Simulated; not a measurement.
# HgPd: stress in a strained cell

Aim: deform HgPd (zz strain of +1 %) and compute stress, forces and field gradients with LAPW, PAW and all-electron datasets made for the crystal.

Method: DFT PBEsol, scalar-relativistic.

**1. The system as given**

The structure is tetragonal, space group P4/mmm (No. 123). The conventional cell has a = 3.030 Å, b = 3.030 Å, c = 3.692 Å, α = 90.00°, β = 90.00°, γ = 90.00°. Hg (site symmetry 4/mmm) is surrounded by 8 Pd at 2.83 Å and 4 Hg at 3.03 Å. Around Pd (site symmetry 4/mmm) lie 8 Hg at 2.83 Å and 4 Pd at 3.03 Å.

As a file:

```cif
data_structure
_symmetry_space_group_name_H-M 'P4/mmm'
_symmetry_Int_Tables_number 123
_cell_length_a 3.0300
_cell_length_b 3.0300
_cell_length_c 3.6920
_cell_angle_alpha 90.000
_cell_angle_beta 90.000
_cell_angle_gamma 90.000
_cell_volume 33.89
loop_
_atom_site_label
_atom_site_type_symbol
_atom_site_symmetry_multiplicity
_atom_site_Wyckoff_symbol
_atom_site_fract_x
_atom_site_fract_y
_atom_site_fract_z
_atom_site_occupancy
Hg1 Hg 1 a 0.00000 0.00000 0.00000 1
Pd1 Pd 1 d 0.50000 0.50000 0.50000 1
```

The file gives the conventional cell by its symmetry; the runs use the cell typed in the input.

Atoms are numbered in the order of the input: Hg1, Pd2.

**2. The deformed structure**

Space group P4/mmm before, P4/mmm after.

**3. LAPW, all electrons**

input.yaml

```yaml
crystal:
  lattice:
    - [3.0299525574, 0.0, 0.0]
    - [0.0, 3.0299525574, 0.0]
    - [0.0, 0.0, 3.72892]
  atoms:
    - { symbol: Hg, position: [0.0, 0.0, 0.0] }
    - { symbol: Pd, position: [0.5, 0.5, 0.5] }
kpoints:
  mp_grid: { grid: [11, 11, 9] }
  band_path:
    path:
      - [0.0, 0.0, 0.0]
      - [0.0, 0.5, 0.0]
      - [0.5, 0.5, 0.0]
      - [0.0, 0.0, 0.0]
      - [0.0, 0.0, 0.5]
      - [0.0, 0.5, 0.5]
      - [0.5, 0.5, 0.5]
      - [0.0, 0.0, 0.5]
      - [0.0, 0.5, 0.0]
    npoints: 5
scf:
  occupations: { method: fermi_dirac, width: 0.05 }
hamiltonian:
  xc: pbesol
  pseudopotentials: { kind: all_electron, lapw: { basis_error: 0.0005 } }
output:
  forces: true
  stress: true
  eigenvalues: true
```

Run with:

```sh
dft run input.yaml --threads 1 --pin off --max-ram 3072MiB --backend cpu --events-out ev --progress --plain --runs-dir out
```

Standard output, cut to the lines that bear on the results:

```text
LAPW: plane waves up to 8.444 Å⁻¹, error target 5.0e-4 eV per atom; small_component_spin mean_spin; Pd in spheres of 1.408 Å, 28 of its electrons in bands, Dirac shells []; Hg in spheres of 1.432 Å, 44 of its electrons in bands, Dirac shells []
[...]
Pseudopotentials: kind: all_electron
Pseudopotential: Hg, LAPW, valence charge 44, Koelling and Harmon's equation, gaussian nucleus
Pseudopotential: Pd, LAPW, valence charge 28, Koelling and Harmon's equation, gaussian nucleus
Functional definition: PBEsol
[...]
Crystal: 2 atoms, lattice volume = 34.234 Å³
Basis set: ecut = 271.6574922283468 eV, 347 PW (Γ), exchange–correlation at level 2
Bands: 44, of which v1, the nominal top of the filled ones, is band 36 counted from 1 (35 counted from 0)
Symmetry: 16 space group operations
Space group: P4/mmm (ITA 123), of the structure as read, at distance tolerance 3.2e-5 Å
k-points: 105 of 1089
[...]
SCF iter   1: F=—  HF=-670926.545992 eV  |F-HF|=—  |Δ(HF+E_count)|=         —  Δρ=4.36e-2  dr2=6.96e-1  ethr=9.65e-4  ⟨swp⟩=2.2  Hψ=26877  notcnv=0
[...]
the basis was enlarged: its passes take 46.6 KiB over the memory plan, 1 of 1 planned eigensolver slots
[...]
SCF iter   8: F=-670925.430867 eV  HF=-670925.430867 eV  |F-HF|=7.57e-9  |Δ(HF+E_count)|=   1.32e-7  Δρ=4.58e-6  dr2=4.22e-9  ethr=1.90e-10  ⟨swp⟩=3.0  Hψ=13435  notcnv=0
[...]
NSCF: frozen V_eff on 41 k-points
SCF converged after 8 iterations
Free energy (F): -670925.430867 eV
[...]
E sigma→0 (E₀):  -670925.428867 eV
Entropy (-TS):   -0.004000 eV (-2.000 meV/atom)
Fermi energy:    22.186117 eV
[...]
--- Forces (eV/Å), atoms counted from 1 ---
  atom   1  Hg    -0.00000000    -0.00000000     0.00000000
  atom   2  Pd    -0.00000000     0.00000000     0.00000000
[...]
--- Stress (GPa, compression-positive) ---
       -1.496149       0.000000       0.000000
        0.000000      -1.496149       0.000000
        0.000000       0.000000      -1.150595
  P = ⅓ Tr σ = -1.3810 GPa (-13.810 kbar)
--- Band table (eV; the first three rows and the last of 105) ---
[...]
```

It took 51 s on 1 thread of Arm Neoverse V2, shared host; peak memory 0.6 GiB.

Result: pressure -1.38 GPa; no gap.

**4. PAW on the default files**

input.yaml

```yaml
crystal:
  lattice:
    - [3.0299525574, 0.0, 0.0]
    - [0.0, 3.0299525574, 0.0]
    - [0.0, 0.0, 3.72892]
  atoms:
    - { symbol: Hg, position: [0.0, 0.0, 0.0] }
    - { symbol: Pd, position: [0.5, 0.5, 0.5] }
kpoints:
  mp_grid: { grid: [11, 11, 9] }
scf:
  occupations: { method: fermi_dirac, width: 0.05 }
hamiltonian:
  xc: pbesol
  pseudopotentials: { kind: paw }
output:
  forces: true
  stress: true
  eigenvalues: true
  efg: { contact_densities: true }
```

Run with:

```sh
dft run input.yaml --threads 1 --pin off --max-ram 3072MiB --backend cpu --events-out ev --progress --plain --runs-dir out
```

Standard output, cut to the lines that bear on the results:

```text
Pd, Hg: output.efg is read without spin–orbit coupling, which moves field gradients at and beside such atoms by some per cent and up to a factor of two; PAW files take it under magnetization.noncollinear and magnetization.spin_orbit
[...]
Pseudopotentials: kind: paw
Pseudopotential: Hg, paw, valence charge 20, recommended cutoff 420 eV (normal)
Pseudopotential: Pd, paw, valence charge 18, recommended cutoff 420 eV (normal)
Functional definition: PBEsol
[...]
Crystal: 2 atoms, lattice volume = 34.234 Å³
Basis set: ecut = 420 eV, 637 PW (Γ), exchange–correlation on 48×48×50 points (8 copies of the dense FFT grid, shifted against one another)
Bands: 23, of which v1, the nominal top of the filled ones, is band 19 counted from 1 (18 counted from 0)
Symmetry: 16 space group operations
Space group: P4/mmm (ITA 123), of the structure as read, at distance tolerance 3.2e-5 Å
k-points: 105 of 1089
[...]
Free energy (F): -20575.168853 eV
[...]
E sigma→0 (E₀):  -20575.166854 eV
Entropy (-TS):   -0.003997 eV (-1.999 meV/atom)
Fermi energy:    19.302560 eV
[...]
--- Forces (eV/Å), atoms counted from 1 ---
  atom   1  Hg    -0.00000000     0.00000000     0.00000000
  atom   2  Pd     0.00000000     0.00000000     0.00000000
[...]
--- Stress (GPa, compression-positive) ---
       -1.472457       0.000000       0.000000
        0.000000      -1.472457       0.000000
        0.000000       0.000000      -1.137614
  P = ⅓ Tr σ = -1.3608 GPa (-13.608 kbar)
--- PAW observables at the nuclei: V_zz in 10²¹ V/m², potentials from the cell's mean, atoms counted from 1 ---
  atom   1  Hg V_zz =    -9.363918   η = 0.0000   by run symmetry: allowed
            electrostatic potential = -16799.818515 V   contact ρ = 14111567.170203 e/Å³
  atom   2  Pd V_zz =    +2.603295   η = 0.0000   by run symmetry: allowed
            electrostatic potential = -7256.238917 V   contact ρ = 864319.794050 e/Å³
--- Band table (eV; the first three rows and the last of 105) ---
[... band rows left out ...]
[...]
```

Wall time 5.9 s (1 thread of Arm Neoverse V2, shared host); peak memory 0.41 GiB.

Result: pressure -1.36 GPa; no gap; Vzz Hg1 -9.36 (η = 0.00), Pd2 2.60 (η = 0.00) (10²¹ V/m²).

**5. Datasets made for this crystal**

input.yaml, as its differences from that of step 4:

```diff
@@ -14,3 +14,3 @@
   xc: pbesol
-  pseudopotentials: { kind: paw }
+  pseudopotentials: { kind: all_electron, datasets: crystal }
 output:
```

Run with:

```sh
dft run input.yaml --threads 1 --pin off --max-ram 3072MiB --backend cpu --events-out ev --progress --plain --runs-dir out
```

Standard output, cut to the lines that bear on the results:

```text
[...]
Pd, Hg: output.efg is read without spin–orbit coupling, which moves field gradients at and beside such atoms by some per cent and up to a factor of two; PAW files take it under magnetization.noncollinear and magnetization.spin_orbit
[...]
Pseudopotentials: kind: all_electron
Pseudopotential: Hg, paw, valence charge 20, recommended cutoff 260 eV (normal), Koelling and Harmon's equation, gaussian nucleus
Pseudopotential: Pd, paw, valence charge 18, recommended cutoff 260 eV (normal), Koelling and Harmon's equation, gaussian nucleus
Functional definition: PBEsol
[...]
Crystal: 2 atoms, lattice volume = 34.234 Å³
Basis set: ecut = 260 eV, 325 PW (Γ), exchange–correlation on 32×32×40 points (8 copies of the dense FFT grid, shifted against one another)
Bands: 15, of which v1, the nominal top of the filled ones, is band 11 counted from 1 (10 counted from 0)
[...]
  atom   1  Hg     0.00000000     0.00000000     0.00000000
  atom   2  Pd     0.00000000     0.00000000     0.00000000
[...]
--- Stress (GPa, compression-positive) ---
       -1.495602       0.000000       0.000000
        0.000000      -1.495602       0.000000
        0.000000       0.000000      -1.148757
  P = ⅓ Tr σ = -1.3800 GPa (-13.800 kbar)
  It holds what live shells' own plane waves past their cutoff add
--- PAW observables at the nuclei: V_zz in 10²¹ V/m², potentials from the cell's mean, atoms counted from 1 ---
  atom   1  Hg V_zz =    -9.358056   η = 0.0000   by run symmetry: allowed
            electrostatic potential = -16796.695337 V   contact ρ = 14102595.052055 e/Å³
  atom   2  Pd V_zz =    +2.570266   η = 0.0000   by run symmetry: allowed
            electrostatic potential = -7254.389970 V   contact ρ = 864322.021435 e/Å³
--- Band table (eV; the first three rows and the last of 105) ---
  k-point 0: bands = ["12.5098", "13.6945", "13.9961", "15.2750", "15.2750", "15.7705", "18.8596", "19.4857", "20.7076", "20.7076", "20.8526", "24.7181", "30.2965"]
[...]
```

Run time: 13 s. Hardware: 1 thread of Arm Neoverse V2, shared host; peak memory 0.59 GiB.

In short: pressure -1.38 GPa; no gap; Vzz Hg1 -9.36 (η = 0.00), Pd2 2.57 (η = 0.00) (10²¹ V/m²).

**6. Side by side**

Stress (GPa, compression positive):

```csv
method,xx,yy,zz,yz,xz,xy
LAPW,-1.50,-1.50,-1.15,0.00,0.00,0.00
PAW,-1.47,-1.47,-1.14,0.00,0.00,0.00
crystal datasets,-1.50,-1.50,-1.15,0.00,0.00,0.00
```

| method | pressure (GPa) | Vzz Hg1 (10²¹ V/m²) | Vzz Pd2 (10²¹ V/m²) | SCF cycles, all passes |
| --- | --- | --- | --- | --- |
| LAPW | -1.38 | – | – | 8 |
| PAW | -1.36 | -9.36 | 2.60 | 7 |
| crystal datasets | -1.38 | -9.36 | 2.57 | 9 |

**7. Summary of results**

| quantity | value |
| --- | --- |
| pressure | LAPW -1.38, PAW -1.36, crystal datasets -1.38 GPa |
| largest shear or deviatoric stress (LAPW) | 0.23 GPa |

**Reading.** The largest part of the stress beyond the pressure is 0.23 GPa in size, in the zz component; the atoms are carried along and not relaxed. No run of the undeformed cell stands beside it, so the pressure holds what the given cell had before the change. PAW: stress within 0.02 GPa of LAPW. Crystal datasets: stress within 0.01 GPa of LAPW. Spin-orbit coupling is left out, though the cell holds Hg; in elements this heavy it can shift bands and gaps by tenths of an eV.
